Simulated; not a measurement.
# Sc2Ni2Sn: one candidate structure, part 3 of 3

Where does Sc2Ni2Sn go from the start given, structure reported for this formula (P4/mbm, No. 127)?

DFT PBE, scalar-relativistic, plane waves, PAW. Earlier steps stand in the parts before.

**4. Variant: mp_grid.shift [0.5, 0.5, 0.5], xc pbesol, accuracy high, ecutwfc left out**

input.yaml reads:

```yaml
crystal:
  lattice:
    - [7.1235896217, 0.0, 0.0]
    - [0.0, 7.1235896217, 0.0]
    - [0.0, 0.0, 3.3884443419]
  atoms:
    - { symbol: Sc, position: [0.1692865691, 0.6692865691, 0.5] }
    - { symbol: Sc, position: [0.3307134309, 0.1692865691, 0.5] }
    - { symbol: Sc, position: [0.8307134309, 0.3307134309, 0.5] }
    - { symbol: Sc, position: [0.6692865691, 0.8307134309, 0.5] }
    - { symbol: Ni, position: [0.3761307524, 0.8761307524, 0.0] }
    - { symbol: Ni, position: [0.1238692476, 0.3761307524, 0.0] }
    - { symbol: Ni, position: [0.6238692476, 0.1238692476, 0.0] }
    - { symbol: Ni, position: [0.8761307524, 0.6238692476, 0.0] }
    - { symbol: Sn, position: [0.0, 0.0, 0.0] }
    - { symbol: Sn, position: [0.5, 0.5, 0.0] }
kpoints:
  mp_grid: { grid: [6, 6, 12], shift: [0.5, 0.5, 0.5] }
hamiltonian:
  xc: pbesol
scf:
  occupations: { method: gaussian, width: 0.1 }
output:
  forces: true
  eigenvalues: true
  stress: true
accuracy: high
```

Command:

```
dft run input.yaml --threads 1 --pin off --max-ram 2560MiB --backend cpu --events-out ev --progress --plain --runs-dir out
```

The log of the run, shortened:

```text
Warning: RAYON_NUM_THREADS=1 ignored (pool sized by the plan → 1); use --threads N
[...]
Pseudopotentials: kind: paw
Pseudopotential: Sc, paw, valence charge 11, recommended cutoff 420 eV (normal), Sc.paw
Pseudopotential: Ni, paw, valence charge 18, recommended cutoff 420 eV (normal), Ni.paw
Pseudopotential: Sn, paw, valence charge 14, recommended cutoff 420 eV (normal), Sn.paw
Functional definition: PBEsol
[...]
Crystal: 10 atoms, lattice volume = 171.948 Å³
[...]
  atom   5  Ni     0.02651053     0.02651053     0.00000000
  atom   6  Ni    -0.02651053     0.02651053     0.00000000
  atom   7  Ni    -0.02651053    -0.02651053     0.00000000
  atom   8  Ni     0.02651053    -0.02651053     0.00000000
[...]
--- Stress (GPa, compression-positive) ---
       -4.664162       0.000000       0.000000
        0.000000      -4.664162       0.000000
        0.000000       0.000000      -4.902000
  P = ⅓ Tr σ = -4.7434 GPa (-47.434 kbar)
--- Band table (eV; the first three rows and the last of 36) ---
[...]
```

It took 13 s on 1 thread of AMD EPYC 9R45 (Zen 5), shared host; peak memory 0.79 GiB.

| run | ending | energy change | pressure (GPa) | gap (eV) | force (eV/Å) | cycles | time |
| --- | --- | --- | --- | --- | --- | --- | --- |
| step 3 | converged | - | 0.0 | 0.00 | 0.00 | - | 2 min |
| variant | converged | not comparable | -4.7 | 0.00 | 0.04 | 11 | 13 s |

Total energies don't compare across a change of functional; the pressure goes from 0.0 to -4.7 GPa and the largest force goes from 0.00 to 0.04 eV/Å. The k-point mesh and accuracy level changed too.

**5. Results**

The summary covers parts 1 to 3. Changes of volume or cell count from the first structure of part 1.

Formation energies count from the elements, computed with the same settings in runs not shown here.

```
                          quantity                                                                      value
                              cell  a = 7.124 Å, b = 7.124 Å, c = 3.388 Å, α = 90.00°, β = 90.00°, γ = 90.00°
                       space group                                                           P4/mbm (No. 127)
                            volume                                                              17.19 Å³/atom
                   gap on the mesh                                                               none (metal)
formation energy from the elements                                                             -0.610 eV/atom
```

The space group stayed P4/mbm, and from the first guess the volume went from 17.00 to 17.19 Å³/atom. With -0.61 eV/atom it lies under the elements, which doesn't yet make it stable against other compounds of them. A spin-polarised run here lost its starting moments, which speaks against magnetism, though one start doesn't rule it out.
